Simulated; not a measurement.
# C₂H₅ClSi₂: one molecule under many settings

Aim: run C₂H₅ClSi₂ under a spread of inputs, and see what each costs and gives.

Method: the settings change from run to run; program: unnamed code, Gaussian basis.

## (1) The molecule

The structure was relaxed beforehand with PBE0-D4 in a triple-zeta def2 set.

SMILES `[SiH3]C#C[SiH2]Cl`, 10 atoms, charge 0, spin multiplicity 1.

Atoms are counted from 1 here; the program's logs count them from 0.

Bond lengths: Si1–C2 1.828 Å, Si1–H6 1.483 Å, Si1–H7 1.482 Å, Si1–H8 1.483 Å, C2–C3 1.214 Å, C3–Si4 1.817 Å, Si4–Cl5 2.049 Å, Si4–H9 1.478 Å, Si4–H10 1.478 Å. Angles: C2–Si1–H6 109.0°, C2–Si1–H7 108.8°, C2–Si1–H8 108.9°, H6–Si1–H7 110.1°, H6–Si1–H8 109.9°, H7–Si1–H8 110.1°, Si1–C2–C3 179.6°, C2–C3–Si4 179.5°, C3–Si4–Cl5 109.5°, C3–Si4–H9 109.6°, C3–Si4–H10 109.7°, Cl5–Si4–H9 108.4°, Cl5–Si4–H10 108.4°, H9–Si4–H10 111.2°.

## (2) r2SCAN0/def2-mTZVPP

Options: charge -1, multiplicity 2, the search for lower states set to light.

Input file in.yaml:

```yaml
crystal:
  periodic: [false, false, false]
  atoms:
    - {symbol: Si, position_ang: [-1.191244, -2.146646, 0.063736]}
    - {symbol: C, position_ang: [-0.299552, -0.550536, 0.062244]}
    - {symbol: C, position_ang: [0.296041, 0.507363, 0.053034]}
    - {symbol: Si, position_ang: [1.188043, 2.090269, 0.054782]}
    - {symbol: Cl, position_ang: [1.449073, 2.731922, -1.873913]}
    - {symbol: H, position_ang: [-2.503342, -1.966345, 0.730069]}
    - {symbol: H, position_ang: [-1.389240, -2.585220, -1.338397]}
    - {symbol: H, position_ang: [-0.383183, -3.147951, 0.800377]}
    - {symbol: H, position_ang: [2.519891, 1.909590, 0.670387]}
    - {symbol: H, position_ang: [0.396715, 3.106354, 0.780583]}
basis:
  gaussian: {orbitals: def2-mTZVPP}
total_charge: -1
magnetization: {spin_polarized: true, initial_magnetization: 1}
hamiltonian: {xc: {name: r2SCAN0}}
scf: {lower_state_search: light}
```

Run with:

```bash
$ dft run in.yaml --threads 2 --pin off --events-out ev --progress --plain --max-ram 32768MiB --backend cpu
```

What it wrote:

```text
Functional definition: r2SCAN0
  name "r2SCAN0"
  cite "Bursch, Neugebauer, Ehlert & Grimme, J. Chem. Phys. 156, 134105 (2022) doi:10.1063/5.0086040"
  cite "Furness, Kaplan, Ning, Perdew & Sun, J. Phys. Chem. Lett. 11, 8208 (2020) doi:10.1021/acs.jpclett.0c02405"
  cite "Furness, Kaplan, Ning, Perdew & Sun, J. Phys. Chem. Lett. 11, 9248 (2020) doi:10.1021/acs.jpclett.0c03077"
  parent r2scan
  parameter a = 0.25
  parameter k0 = 0.174
  parameter k1 = 0.065
  parameter a1 = 4.9479
  exchange = (1 - a)*r2scan_x(k0 = k0, k1 = k1, a1 = a1) + a*exact_x
  correlation = r2scan_c
1336 factors; integrals over basis functions are off by at most 1.2e-3 eV
mean field evaluation 1: about -30424.2175 eV, gradient 3.2e1 eV
mean field evaluation 2: about -30412.6752 eV, gradient 5.2e1 eV
mean field evaluation 4: about -30429.5229 eV, gradient 5.5e0 eV
mean field evaluation 8: about -30429.7323 eV, gradient 1.7e-1 eV
mean field evaluation 16: about -30429.7328 eV, gradient 5.3e-3 eV
mean field evaluation 32: about -30429.7328 eV, gradient 3.5e-5 eV
mean field -30429.73283161 eV, -1118.2720555478 hartree, gradient 1.9e-5 eV, S^2 0.755693; 2 other end points of the search recorded, 0 dependent functions left out
reference -30429.73284626 eV, -1118.2720560862 hartree; 32, 31 occupied and 112, 113 virtual orbitals, 1336 factors
Total energy: -30429.73284626 eV, -1118.2720560862 hartree
```

Run time: 18 s. Hardware: 2 threads, shared host; peak memory 0.54 GiB.

⟨S²⟩ 0.756.

## (3) revPBE0/cc-pVTZ-DK

This run has charge -1, multiplicity 2, density fitting with cc-pVTZ-jkfit, a grid of angular degree 23, D3(BJ) with three-body dispersion.

Edit in.yaml of step 2 so:

```diff
@@ -14,6 +14,6 @@
 basis:
-  gaussian: {orbitals: def2-mTZVPP}
+  gaussian: {orbitals: cc-pVTZ-DK, fitting: {mean_field: cc-pVTZ-jkfit}, final_grid: {core_spheres: 8, valence_spheres: 7, degree: 23}}
 total_charge: -1
 magnetization: {spin_polarized: true, initial_magnetization: 1}
-hamiltonian: {xc: {name: r2SCAN0}}
-scf: {lower_state_search: light}
+hamiltonian: {xc: {name: revPBE0}, dispersion: d3bjatm}
+output: {forces: true}
```

Same command.

What it wrote, cut to the lines that bear on the results:

```text
Functional definition: revPBE0
  name "revPBE0"
  cite "Zhang & Yang, Phys. Rev. Lett. 80, 890 (1998) doi:10.1103/PhysRevLett.80.890"
  cite "Adamo & Barone, J. Chem. Phys. 110, 6158 (1999) doi:10.1063/1.478522"
  cite "Perdew, Burke & Ernzerhof, Phys. Rev. Lett. 77, 3865 (1996) doi:10.1103/PhysRevLett.77.3865"
[...]
671 factors; integrals over basis functions are off by at most 7.4e-1 eV
[...]
mean field -30501.17423243 eV, -1120.8974786032 hartree, gradient 7.1e-6 eV, S^2 0.753795; 2 other end points of the search recorded, 0 dependent functions left out
[...]
reference -30501.17428267 eV, -1120.8974804495 hartree; 32, 31 occupied and 200, 201 virtual orbitals, 671 factors
Total energy: -30501.69300183 eV, -1120.9165430273 hartree
Relativity: scalar
Atom 0 at    -1.191244    -2.146646     0.063736 Å, force     1.188693     2.190354     0.143432 eV/Å
Atom 1 at    -0.299552    -0.550536     0.062244 Å, force    -2.268939    -3.938206     0.129701 eV/Å
Atom 2 at     0.296041     0.507363     0.053034 Å, force     2.218625     3.890970     0.407179 eV/Å
Atom 3 at     1.188043     2.090269     0.054782 Å, force    -1.262626    -2.415730     1.854717 eV/Å
Atom 4 at     1.449073     2.731922    -1.873913 Å, force     0.507112     1.083797    -1.985029 eV/Å
Atom 5 at    -2.503342    -1.966345     0.730069 Å, force    -0.399637    -0.204647    -0.009747 eV/Å
Atom 6 at    -1.389240    -2.585220    -1.338397 Å, force    -0.343348    -0.686093    -0.345765 eV/Å
Atom 7 at    -0.383183    -3.147951     0.800377 Å, force     0.032747    -0.519008    -0.003243 eV/Å
Atom 8 at     2.519891     1.909590     0.670387 Å, force     0.339773     0.200304    -0.105103 eV/Å
Atom 9 at     0.396715     3.106354     0.780583 Å, force    -0.012401     0.398260    -0.086142 eV/Å
Dipole moment:     0.049865     0.102111    -0.141805 e Å
```

Wall time 18 s (2 threads, shared host); peak memory 0.57 GiB.

Largest force 4.547 eV/Å, ⟨S²⟩ 0.754.

## (4) CAM-B3LYP/6-31++G**

Options: charge +1, multiplicity 2, coordinates scaled by 1.05, D4 dispersion.

Input file in.yaml:

```yaml
crystal:
  periodic: [false, false, false]
  atoms:
    - {symbol: Si, position_ang: [-1.250807, -2.253978, 0.066922]}
    - {symbol: C, position_ang: [-0.314530, -0.578063, 0.065357]}
    - {symbol: C, position_ang: [0.310843, 0.532732, 0.055686]}
    - {symbol: Si, position_ang: [1.247445, 2.194783, 0.057521]}
    - {symbol: Cl, position_ang: [1.521527, 2.868518, -1.967609]}
    - {symbol: H, position_ang: [-2.628510, -2.064662, 0.766572]}
    - {symbol: H, position_ang: [-1.458702, -2.714481, -1.405317]}
    - {symbol: H, position_ang: [-0.402342, -3.305349, 0.840396]}
    - {symbol: H, position_ang: [2.645886, 2.005070, 0.703907]}
    - {symbol: H, position_ang: [0.416550, 3.261672, 0.819612]}
basis:
  gaussian: {orbitals: "6-31++G**"}
total_charge: 1
magnetization: {spin_polarized: true, initial_magnetization: 1}
hamiltonian: {xc: {name: CAM-B3LYP}, dispersion: d4}
output: {forces: true}
```

Same command.

What it wrote:

```text
Functional definition: CAM-B3LYP
  name "CAM-B3LYP"
  cite "Yanai, Tew & Handy, Chem. Phys. Lett. 393, 51 (2004) doi:10.1016/j.cplett.2004.06.011"
  cite "Iikura, Tsuneda, Yanai & Hirao, J. Chem. Phys. 115, 3540 (2001) doi:10.1063/1.1383587"
  cite "Becke, Phys. Rev. A 38, 3098 (1988) doi:10.1103/PhysRevA.38.3098"
  cite "Lee, Yang & Parr, Phys. Rev. B 37, 785 (1988) doi:10.1103/PhysRevB.37.785"
  cite "Vosko, Wilk & Nusair, Can. J. Phys. 58, 1200 (1980) doi:10.1139/p80-159"
  parameter alpha = 0.19
  parameter beta = 0.46
  parameter omega = 0.33/bohr
  parameter ac = 0.81
  # Exact exchange under (alpha + beta erf(omega r))/r, Becke's under what is left of 1/r.
  exchange = (1 - alpha - beta)*b88_x + beta*b88_x_sr(omega) + alpha*exact_x + beta*exact_x_lr(omega)
  correlation = (1 - ac)*vwn5_c + ac*lyp_c
1193 factors; integrals over basis functions are off by at most 1.2e-3 eV
407 factors; integrals over basis functions are off by at most 2.6e-5 eV
mean field evaluation 1: about -30411.7268 eV, gradient 3.6e1 eV
mean field evaluation 2: about -30401.9697 eV, gradient 5.3e1 eV
mean field evaluation 4: about -30419.7541 eV, gradient 8.4e0 eV
mean field evaluation 8: about -30420.3402 eV, gradient 4.7e-1 eV
mean field evaluation 16: about -30420.4824 eV, gradient 6.5e-2 eV
mean field evaluation 32: about -30420.4825 eV, gradient 8.6e-5 eV
mean field -30420.48249285 eV, -1117.9321118685 hartree, gradient 1.3e-6 eV, S^2 0.753765; 4 other end points of the search recorded, 0 dependent functions left out
the calculation of the forces begins
reference -30420.48268867 eV, -1117.9321190649 hartree; 31, 30 occupied and 106, 107 virtual orbitals, 1193 factors
Total energy: -30420.66527983 eV, -1117.9388291664 hartree
Atom 0 at    -1.250807    -2.253978     0.066922 Å, force    -0.726950    -1.433414    -0.390957 eV/Å
Atom 1 at    -0.314530    -0.578063     0.065357 Å, force     0.264971     0.489692     0.076336 eV/Å
Atom 2 at     0.310843     0.532732     0.055686 Å, force    -0.301707    -0.537412     0.130070 eV/Å
Atom 3 at     1.247445     2.194783     0.057521 Å, force     0.870836     1.631590    -0.921480 eV/Å
Atom 4 at     1.521527     2.868518    -1.967609 Å, force    -0.368655    -0.828091     1.870565 eV/Å
Atom 5 at    -2.628510    -2.064662     0.766572 Å, force     1.251844     0.229176    -0.460421 eV/Å
Atom 6 at    -1.458702    -2.714481    -1.405317 Å, force     0.326988     0.683578     1.259863 eV/Å
Atom 7 at    -0.402342    -3.305349     0.840396 Å, force    -0.466892     1.178115    -0.521291 eV/Å
Atom 8 at     2.645886     2.005070     0.703907 Å, force    -1.258761    -0.236679    -0.478273 eV/Å
Atom 9 at     0.416550     3.261672     0.819612 Å, force     0.408326    -1.176556    -0.564412 eV/Å
Dipole moment:    -0.471199    -0.902113     0.836505 e Å
```

Wall time 32 s (2 threads, shared host); peak memory 0.71 GiB.

Largest force 2.079 eV/Å, ⟨S²⟩ 0.754.

## (5) wB97X/def2-TZVPP

Set apart from the defaults: high accuracy.

Input file in.yaml:

```yaml
crystal:
  periodic: [false, false, false]
  atoms:
    - {symbol: Si, position_ang: [-1.191244, -2.146646, 0.063736]}
    - {symbol: C, position_ang: [-0.299552, -0.550536, 0.062244]}
    - {symbol: C, position_ang: [0.296041, 0.507363, 0.053034]}
    - {symbol: Si, position_ang: [1.188043, 2.090269, 0.054782]}
    - {symbol: Cl, position_ang: [1.449073, 2.731922, -1.873913]}
    - {symbol: H, position_ang: [-2.503342, -1.966345, 0.730069]}
    - {symbol: H, position_ang: [-1.389240, -2.585220, -1.338397]}
    - {symbol: H, position_ang: [-0.383183, -3.147951, 0.800377]}
    - {symbol: H, position_ang: [2.519891, 1.909590, 0.670387]}
    - {symbol: H, position_ang: [0.396715, 3.106354, 0.780583]}
basis:
  gaussian: {orbitals: def2-TZVPP}
hamiltonian: {xc: {name: wB97X}}
accuracy: high
output: {forces: true}
```

The command is unchanged.

What it wrote, cut to the lines that bear on the results:

```text
Functional definition: wB97X
  name "wB97X"
  cite "Chai & Head-Gordon, J. Chem. Phys. 128, 084106 (2008) doi:10.1063/1.2834918"
  cite "Becke, J. Chem. Phys. 107, 8554 (1997) doi:10.1063/1.475007"
[...]
  # The coefficients of nought are those of the uniform gas.
[...]
      + exact_x_lr(omega)
[...]
      + integral(e_c_pw_opposite_spin*poly(b97_u_opposite, 1, cos1, cos2, cos3, cos4))
4316 factors; integrals over basis functions are off by at most 6.0e-8 eV
603 factors; integrals over basis functions are off by at most 1.9e-9 eV
[...]
mean field -30434.02349742 eV, -1118.4297346080 hartree, gradient 8.7e-8 eV, S^2 0.000000; 0 other end points of the search recorded, 0 dependent functions left out
[...]
reference -30434.02349328 eV, -1118.4297344561 hartree; 31, 31 occupied and 227, 227 virtual orbitals, 4316 factors
Total energy: -30434.02349328 eV, -1118.4297344561 hartree
Atom 0 at    -1.191244    -2.146646     0.063736 Å, force    -0.129674    -0.231257    -0.000637 eV/Å
Atom 1 at    -0.299552    -0.550536     0.062244 Å, force     0.338829     0.593987    -0.003835 eV/Å
Atom 2 at     0.296041     0.507363     0.053034 Å, force    -0.328924    -0.577668    -0.003249 eV/Å
Atom 3 at     1.188043     2.090269     0.054782 Å, force     0.113397     0.197462     0.064099 eV/Å
Atom 4 at     1.449073     2.731922    -1.873913 Å, force    -0.005369    -0.014650     0.041864 eV/Å
Atom 5 at    -2.503342    -1.966345     0.730069 Å, force     0.086603    -0.008653    -0.043079 eV/Å
Atom 6 at    -1.389240    -2.585220    -1.338397 Å, force     0.013688     0.030349     0.092675 eV/Å
Atom 7 at    -0.383183    -3.147951     0.800377 Å, force    -0.051783     0.066684    -0.047815 eV/Å
Atom 8 at     2.519891     1.909590     0.670387 Å, force    -0.092823     0.014123    -0.046558 eV/Å
Atom 9 at     0.396715     3.106354     0.780583 Å, force     0.056058    -0.070378    -0.053466 eV/Å
Dipole moment:    -0.082012    -0.168254     0.229721 e Å
```

Run time: 69 s. Hardware: 2 threads, shared host; peak memory 2.2 GiB.

Largest force 0.684 eV/Å, dipole 1.42 D.

## (6) RPBE/ANO-RCC-VTZP

Options: charge -1, multiplicity 2, D3(BJ) with three-body dispersion, relativity set to none.

Edit in.yaml of step 5 so:

```diff
@@ -14,5 +14,5 @@
 basis:
-  gaussian: {orbitals: def2-TZVPP}
-hamiltonian: {xc: {name: wB97X}}
-accuracy: high
-output: {forces: true}
+  gaussian: {orbitals: ANO-RCC-VTZP}
+total_charge: -1
+magnetization: {spin_polarized: true, initial_magnetization: 1}
+hamiltonian: {xc: {name: RPBE}, dispersion: d3bjatm, pseudopotentials: {relativity: none}}
```

The command is unchanged.

What it wrote, cut to the lines that bear on the results:

```text
Functional definition: RPBE
  name "RPBE"
  cite "Hammer, Hansen & Nørskov, Phys. Rev. B 59, 7413 (1999) doi:10.1103/PhysRevB.59.7413"
  cite "Perdew, Burke & Ernzerhof, Phys. Rev. Lett. 77, 3865 (1996) doi:10.1103/PhysRevLett.77.3865"
[...]
1716 factors; their error is unknown
[...]
mean field -30415.35915417 eV, -1117.7438326450 hartree, gradient 4.7e-6 eV, S^2 0.751669; 10 other end points of the search recorded, 0 dependent functions left out
reference -30415.35923243 eV, -1117.7438355210 hartree; 32, 31 occupied and 200, 201 virtual orbitals, 1716 factors
WARN: the results are in doubt because the basis set is contracted for relativity, which is off
Total energy: -30416.88047667 eV, -1117.7997402154 hartree
In doubt: the basis set is contracted for relativity, which is off
```

It took 70 s on 2 threads, shared host; peak memory 1.2 GiB.

⟨S²⟩ 0.752. The log holds a warning on this run.

(Part 1 of 2 ends here.)
